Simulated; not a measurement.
**NaScSe2: stress in a strained cell**

Aim: deform NaScSe2 (zz strain of +2 %) and compute stress, forces and field gradients with LAPW, PAW and all-electron datasets made for the crystal.

Computed with an electronic-structure code (DFT PBEsol, scalar-relativistic, unless a step's input says otherwise).

## (1) The system as given

The structure is trigonal, space group R-3m (No. 166). The conventional cell has a = 3.919 Å, b = 3.919 Å, c = 20.708 Å, α = 90.00°, β = 90.00°, γ = 120.00°. Na (site symmetry -3m) has 6 Se at 2.98 Å in its first shell of neighbours. Sc (site symmetry -3m) is surrounded by 6 Se at 2.72 Å. Se (site symmetry 3m) has 3 Sc at 2.72 Å and 3 Na at 2.98 Å in its first shell of neighbours.

Coordinates:

```cif
data_structure
_symmetry_space_group_name_H-M 'R-3m:H'
_symmetry_Int_Tables_number 166
_cell_length_a 3.9191
_cell_length_b 3.9191
_cell_length_c 20.7080
_cell_angle_alpha 90.000
_cell_angle_beta 90.000
_cell_angle_gamma 120.000
_cell_volume 275.45
loop_
_atom_site_label
_atom_site_type_symbol
_atom_site_symmetry_multiplicity
_atom_site_Wyckoff_symbol
_atom_site_fract_x
_atom_site_fract_y
_atom_site_fract_z
_atom_site_occupancy
Na1 Na 3 a 0.00000 0.00000 0.00000 1
Sc1 Sc 3 b 0.33333 0.66667 0.16667 1
Se1 Se 6 c 0.00000 0.00000 0.23958 1
```

The file gives the conventional cell by its symmetry; the runs use the cell typed in the input.

Atoms are numbered in the order of the input: Na1, Sc2, Se3, Se4.

## (2) The deformed structure

Space group R-3m before, R-3m after.

## (3) Full-potential LAPW

Input file input.yaml:

```yaml
crystal:
  lattice:
    - [1.9595499654, 1.1313467, 7.0407234]
    - [-1.9595499654, 1.1313467, 7.0407234]
    - [0.0, -2.2626934, 7.0407234]
  atoms:
    - { symbol: Na, position: [0.0, 0.0, 0.0] }
    - { symbol: Sc, position: [0.5, 0.5, 0.5] }
    - { symbol: Se, position: [0.23958, 0.23958, 0.23958] }
    - { symbol: Se, position: [0.76042, 0.76042, 0.76042] }
kpoints:
  mp_grid: { grid: [7, 7, 7] }
  band_path:
    path:
      - [0.0, 0.0, 0.0]
      - [0.5, 0.5, 0.5]
      - [0.8161199752, 0.1838800248, 0.5]
      - [0.5, -0.1838800248, 0.1838800248]
      - [0.5, 0.0, 0.0]
      - [0.0, 0.0, 0.0]
      - [0.3419400124, -0.3419400124, 0.0]
      - [0.6580599876, 0.0, 0.3419400124]
      - [0.5, 0.0, 0.5]
    npoints: 5
scf:
  occupations: { method: fermi_dirac, width: 0.02 }
hamiltonian:
  xc: pbesol
  pseudopotentials: { kind: all_electron, lapw: { basis_error: 0.001 } }
output:
  forces: true
  stress: true
  eigenvalues: true
```

The run is started by

```
> dft run input.yaml --threads 1 --pin off --max-ram 4096MiB --backend cpu --events-out ev --progress --plain --runs-dir out
```

Log, cut to the lines that bear on the results:

```text
LAPW: plane waves up to 7.710 Å⁻¹, error target 1.0e-3 eV per atom; small_component_spin mean_spin; Na in spheres of 1.387 Å, 9 of its electrons in bands, Dirac shells []; Sc in spheres of 1.387 Å, 11 of its electrons in bands, Dirac shells []; Se in spheres of 1.350 Å, 24 of its [...]
Pseudopotentials: kind: all_electron
Pseudopotential: Na, LAPW, valence charge 9, Koelling and Harmon's equation, gaussian nucleus
Pseudopotential: Sc, LAPW, valence charge 11, Koelling and Harmon's equation, gaussian nucleus
Pseudopotential: Se, LAPW, valence charge 24, Koelling and Harmon's equation, gaussian nucleus
Functional definition: PBEsol
[...]
Crystal: 4 atoms, lattice volume = 93.653 Å³
Basis set: ecut = 226.469442270447 eV, 713 PW (Γ), FFT grids on a1−a3, a2−a3, a3, exchange–correlation at level 2
Bands: 41, of which v1, the nominal top of the filled ones, is band 34 counted from 1 (33 counted from 0)
Symmetry: 12 space group operations
Space group: R-3m (ITA 166), of the structure as read, at distance tolerance 4.5e-5 Å
k-points: 44 of 343
[...]
SCF iter   1: F=—  HF=-157349.198866 eV  |F-HF|=—  |Δ(HF+E_count)|=         —  Δρ=2.87e-2  dr2=1.49e0  ethr=2.20e-3  ⟨swp⟩=2.0  Hψ=11887  notcnv=0
[...]
the basis was enlarged: its passes take 436.1 KiB over the memory plan, 1 of 1 planned eigensolver slots
[...]
SCF iter  10: F=-157348.626417 eV  HF=-157348.626417 eV  |F-HF|=1.17e-8  |Δ(HF+E_count)|=   1.22e-9  Δρ=3.63e-6  dr2=1.75e-8  ethr=2.31e-10  ⟨swp⟩=2.0  Hψ=5412  notcnv=0
[...]
NSCF: frozen V_eff on 41 k-points
SCF converged after 10 iterations
Free energy (F): -157348.626417 eV
[...]
E sigma→0 (E₀):  -157348.626417 eV
Fermi energy:    7.877483 eV
[...]
--- Forces (eV/Å), atoms counted from 1 ---
  atom   1  Na    -0.00000000    -0.00000000     0.00000000
  atom   2  Sc    -0.00000000     0.00000000     0.00000000
  atom   3  Se    -0.00000000     0.00000000    -0.25831179
  atom   4  Se     0.00000000    -0.00000000     0.25831179
[...]
--- Stress (GPa, compression-positive) ---
       -2.042692       0.000000      -0.000000
        0.000000      -2.042692       0.000000
       -0.000000       0.000000      -2.830526
  P = ⅓ Tr σ = -2.3053 GPa (-23.053 kbar)
--- Band table (eV; the first three rows and the last of 44) ---
[...]
```

It took 33 s on 1 thread of Intel Xeon Platinum 8488C (Sapphire Rapids), shared host; peak memory 0.55 GiB.

In short: pressure -2.31 GPa; gap 1.16 eV, indirect from Γ to F; largest force 0.258 eV/Å.

## (4) PAW with frozen cores

Input file input.yaml:

```yaml
crystal:
  lattice:
    - [1.9595499654, 1.1313467, 7.0407234]
    - [-1.9595499654, 1.1313467, 7.0407234]
    - [0.0, -2.2626934, 7.0407234]
  atoms:
    - { symbol: Na, position: [0.0, 0.0, 0.0] }
    - { symbol: Sc, position: [0.5, 0.5, 0.5] }
    - { symbol: Se, position: [0.23958, 0.23958, 0.23958] }
    - { symbol: Se, position: [0.76042, 0.76042, 0.76042] }
kpoints:
  mp_grid: { grid: [7, 7, 7] }
scf:
  occupations: { method: fermi_dirac, width: 0.02 }
hamiltonian:
  xc: pbesol
  pseudopotentials: { kind: paw }
output:
  forces: true
  stress: true
  eigenvalues: true
  efg: { contact_densities: true }
```

The run is started by

```
> dft run input.yaml --threads 1 --pin off --max-ram 4096MiB --backend cpu --events-out ev --progress --plain --runs-dir out
```

Log:

```text
basis.fft_grid_basis auto: the FFT boxes are laid along the combinations [[1, 0, -1], [0, 1, -1], [0, 0, 1]] of the cell's own vectors, 3.919, 3.919 and 7.395 Å long. The dense box has 27×27×50 points. Along the cell's own vectors, as sized, it would have 50×50×50, 3.43 times as many. Of the 12 symmetry operations that the crystal satisfies within crystal.symmetry.tolerance (time reversal apart; of a slab, those that keep its plane) the dense box along the cell's own vectors carries 12, and the one as laid loses 8 of those. basis.fft_grid_basis: typed keeps the cell's own vectors: state it where this run's energies or levels are differenced outside the engine with another run's, or held beside a run that keeps those vectors.
Engine: dft
Pseudopotentials: kind: paw
Pseudopotential: Na, paw, valence charge 9, recommended cutoff 420 eV (normal)
Pseudopotential: Sc, paw, valence charge 11, recommended cutoff 420 eV (normal)
Pseudopotential: Se, paw, valence charge 16, recommended cutoff 420 eV (normal)
[... 1 set-up line as earlier in the session ...]
  exchange = pbesol_x
  correlation = pbesol_c
Crystal: 4 atoms, lattice volume = 93.653 Å³
Basis set: ecut = 420 eV, 1829 PW (Γ), FFT grids on a1−a3, a2−a3, a3, exchange–correlation on 54×54×100 points (8 copies of the dense FFT grid, shifted against one another)
Bands: 32, of which v1, the nominal top of the filled ones, is band 26 counted from 1 (25 counted from 0)
[... 2 set-up lines as earlier in the session ...]
k-points: 44 of 343
Non-local potential: Na, projectors of the file, l = 0: 3, l = 1: 2, l = 2: 1
Non-local potential: Sc, projectors of the file, l = 0: 3, l = 1: 2, l = 2: 3, l = 3: 1
Non-local potential: Se, projectors of the file, l = 0: 2, l = 1: 2, l = 2: 3, l = 3: 1
PAW form: soft (Blöchl's): semilocal exchange-correlation on the pseudo side does not see the compensation charge
PAW frozen core: Na, regenerated for the run's functional, and the local potential with it (the file was generated under x = pbe(κ = 0.804, μ = 0.2195149727645171), c = pbe(β = 0.06672455060314922))
PAW frozen core: Sc, regenerated for the run's functional, and the local potential with it (the file was generated under x = pbe(κ = 0.804, μ = 0.2195149727645171), c = pbe(β = 0.06672455060314922))
PAW frozen core: Se, regenerated for the run's functional, and the local potential with it (the file was generated under x = pbe(κ = 0.804, μ = 0.2195149727645171), c = pbe(β = 0.06672455060314922))
PAW one-centre angular grid: Na, 110 points (default); XC on 64 Gauss nodes
PAW one-centre angular grid: Sc, 590 points (default); XC on 64 Gauss nodes
PAW one-centre angular grid: Se, 590 points (default); XC on 64 Gauss nodes
Initial density: superposition of atomic densities (neutral atoms: chi_scale 0, normalization atom), corrected by the library's trained network
Initial wavefunctions: pseudopotential atomic-orbital guess
Functional: x = pbesol(κ = 0.804, μ = 0.12345679012345678), c = pbesol(β = 0.046)
SCF iter   1: F=—  HF=-14442.001465 eV  |F-HF|=—  |Δ(HF+E_count)|=         —  Δρ=2.71e-3  dr2=7.03e-3  ethr=1.77e-3  ⟨swp⟩=6.1  Hψ=5015  notcnv=0
preconditioner: auto → Resta (q_TF=auto, 2.473 Å⁻¹)  ε∞=4.9  [insulator: Δε(μ)=1.175 eV  Ē_g=7.791 eV  σ=0.020 eV  W_gap=1.00  n_scr=28 (ndim 8)  ℏωp=15.3 eV  f_vac=0.058  D(μ)=0.00/eV (n_scr^D=0)  ε∞_Penn≈4.9]
SCF iter   2: F=—  HF=-14441.999459 eV  |F-HF|=—  |Δ(HF+E_count)|=   2.01e-3  Δρ=1.32e-3  dr2=1.79e-3  ethr=1.35e-5  ⟨swp⟩=2.0  Hψ=3105  notcnv=0  defer=48
SCF iter   3: F=—  HF=-14441.999262 eV  |F-HF|=—  |Δ(HF+E_count)|=   1.97e-4  Δρ=4.20e-4  dr2=1.92e-4  ethr=3.44e-6  ⟨swp⟩=2.0  Hψ=2190  notcnv=0  defer=4
automatic band count: iteration 3 solves 31 bands in place of 32: the levels show a gap, and the empty bands left out lie too high to hold charge; the band table lists the bands solved (type scf.n_extra_bands for more)
SCF iter   4: F=—  HF=-14441.999289 eV  |F-HF|=—  |Δ(HF+E_count)|=   2.79e-5  Δρ=1.14e-4  dr2=1.89e-5  ethr=3.68e-7  ⟨swp⟩=2.0  Hψ=1710  notcnv=0  defer=4
SCF iter   5: F=—  HF=-14441.999266 eV  |F-HF|=—  |Δ(HF+E_count)|=   2.30e-5  Δρ=4.92e-5  dr2=2.49e-6  ethr=3.64e-8  ⟨swp⟩=2.0  Hψ=1975  notcnv=0  defer=4
SCF iter   6: F=—  HF=-14441.999268 eV  |F-HF|=—  |Δ(HF+E_count)|=   1.22e-6  Δρ=1.45e-5  dr2=1.85e-7  ethr=4.79e-9  ⟨swp⟩=2.0  Hψ=1626  notcnv=0  defer=4
SCF iter   7: F=-14441.999268 eV  HF=-14441.999268 eV  |F-HF|=3.53e-9  |Δ(HF+E_count)|=   2.09e-7  Δρ=3.71e-6  dr2=1.13e-8  ethr=1.92e-10  ⟨swp⟩=4.7  Hψ=5123  notcnv=0
SCF 1 converged in 7 iterations: F = -14441.999268 eV  dr2 = 1.13e-8
SCF converged after 7 iterations
Free energy (F): -14441.999268 eV
Harris-Foulkes:  -14441.999268 eV  (|F-HF|=3.53e-9)
Internal energy: -14441.999268 eV  (E = F + TS)
E sigma→0 (E₀):  -14441.999268 eV
Fermi energy:    7.546583 eV
--- Per-component energies (eV) ---
  E_band       = -1149.240489
  E_kinetic    = 620.508414
  E_local      = -7131.975799  (includes V_loc(G=0)·N_el)
  E_nonlocal   = -989.718941
  E_hartree    = 3222.582931
  E_xc         = -350.652618
  E_vxc        = -377.366935  (∫ρ·V_xc dr)
  E_paw        = -4919.145208  (= ΣΔE_a)
  E_vpaw       = 284.146066  (= ΣTr[D̂ρ^β])
  E_aug_tail   = -0.001197  (compensation charges beyond the density's cutoff)
  E_ewald      = -4895.797470
  E_core_change = 2.200620  (= ΣΔE_core)
  E_smearing   = -0.000000  (= −TS)
  E_closure    = -0.000000  (closes the sum)
  Σ components = -14441.999268   (vs F -14441.999268, Δ=0.00e0)
--- Forces (eV/Å), atoms counted from 1 ---
  atom   1  Na    -0.00000000     0.00000000     0.00000000
  atom   2  Sc    -0.00000000     0.00000000    -0.00000000
  atom   3  Se     0.00000000     0.00000000    -0.25850996
  atom   4  Se    -0.00000000    -0.00000000     0.25850996
  max |Σ_I F_I| component: 2.89e-19 eV/Å
--- Stress (GPa, compression-positive) ---
       -2.049620       0.000000      -0.000000
        0.000000      -2.049620       0.000000
       -0.000000       0.000000      -2.837932
  P = ⅓ Tr σ = -2.3124 GPa (-23.124 kbar)
--- PAW observables at the nuclei: V_zz in 10²¹ V/m², potentials from the cell's mean, atoms counted from 1 ---
  atom   1  Na V_zz =    -0.283595   η = 0.0000   by run symmetry: allowed
            electrostatic potential = -978.566482 V   contact ρ = 5876.164012 e/Å³
  atom   2  Sc V_zz =    -0.201858   η = 0.0000   by run symmetry: allowed
            electrostatic potential = -2365.650306 V   contact ρ = 48426.440373 e/Å³
  atom   3  Se V_zz =    +0.575913   η = 0.0000   by run symmetry: allowed
            electrostatic potential = -4709.136706 V   contact ρ = 262388.750108 e/Å³
  atom   4  Se V_zz =    +0.575913   η = 0.0000   by run symmetry: allowed
            electrostatic potential = -4709.136706 V   contact ρ = 262388.750108 e/Å³
--- Band table (eV; the first three rows and the last of 44) ---
  k-point 0: bands = ["-44.0885", "-42.4456", "-39.5252", "-39.5252", "-39.5252", "-39.5252", "-39.5210", "-39.5209", "-39.5182", "-39.5182", "-39.5180", "-39.5180", "-21.1473", "-21.1115", "-21.1115", "-16.1721", "-16.1721", "-16.1683", "-5.6433", "-4.8398", "2.8713", "5.2801", "5.2801", "6.3871", "6.9567", "6.9567", "8.8248", "8.8248", "8.9443", "10.1076", "10.8067"]
  k-point 1: bands = ["-44.0884", "-42.4450", "-39.5252", "-39.5252", "-39.5251", "-39.5250", "-39.5210", "-39.5209", "-39.5182", "-39.5181", "-39.5180", "-39.5180", "-21.1447", "-21.1232", "-21.1141", "-16.1759", "-16.1730", "-16.1674", "-5.5061", "-4.8081", "3.0985", "4.7777", "5.2991", "5.8361", "6.4858", "6.5981", "8.7796", "9.1303", "9.1591", "10.1976", "10.7004"]
  k-point 2: bands = ["-44.0881", "-42.4436", "-39.5253", "-39.5252", "-39.5250", "-39.5247", "-39.5209", "-39.5208", "-39.5181", "-39.5180", "-39.5180", "-39.5178", "-21.1498", "-21.1384", "-21.1198", "-16.1844", "-16.1749", "-16.1654", "-5.1687", "-4.7357", "3.6234", "4.1058", "4.3717", "5.3112", "6.0226", "6.0847", "8.5450", "9.5286", "9.5709", "10.2099", "10.6870"]
  k-point 43: bands = ["-44.0884", "-42.4450", "-39.5252", "-39.5252", "-39.5251", "-39.5250", "-39.5210", "-39.5209", "-39.5182", "-39.5181", "-39.5180", "-39.5180", "-21.1447", "-21.1232", "-21.1141", "-16.1759", "-16.1730", "-16.1675", "-5.4110", "-4.9312", "3.7951", "4.3110", "5.3377", "5.7103", "5.8873", "6.5232", "8.7467", "9.1483", "9.5022", "10.0565", "10.8018"]
```

Run time: 6 s. Hardware: 1 thread of Intel Xeon Platinum 8488C (Sapphire Rapids), shared host; peak memory 0.54 GiB.

In short: pressure -2.31 GPa; gap on the k mesh 1.19 eV (an odd mesh misses the zone boundary); largest force 0.259 eV/Å; Vzz Na1 -0.28 (η = 0.00), Sc2 -0.20 (η = 0.00), Se3 0.58 (η = 0.00) (10²¹ V/m²).

(Part 1 of 2 ends here.)
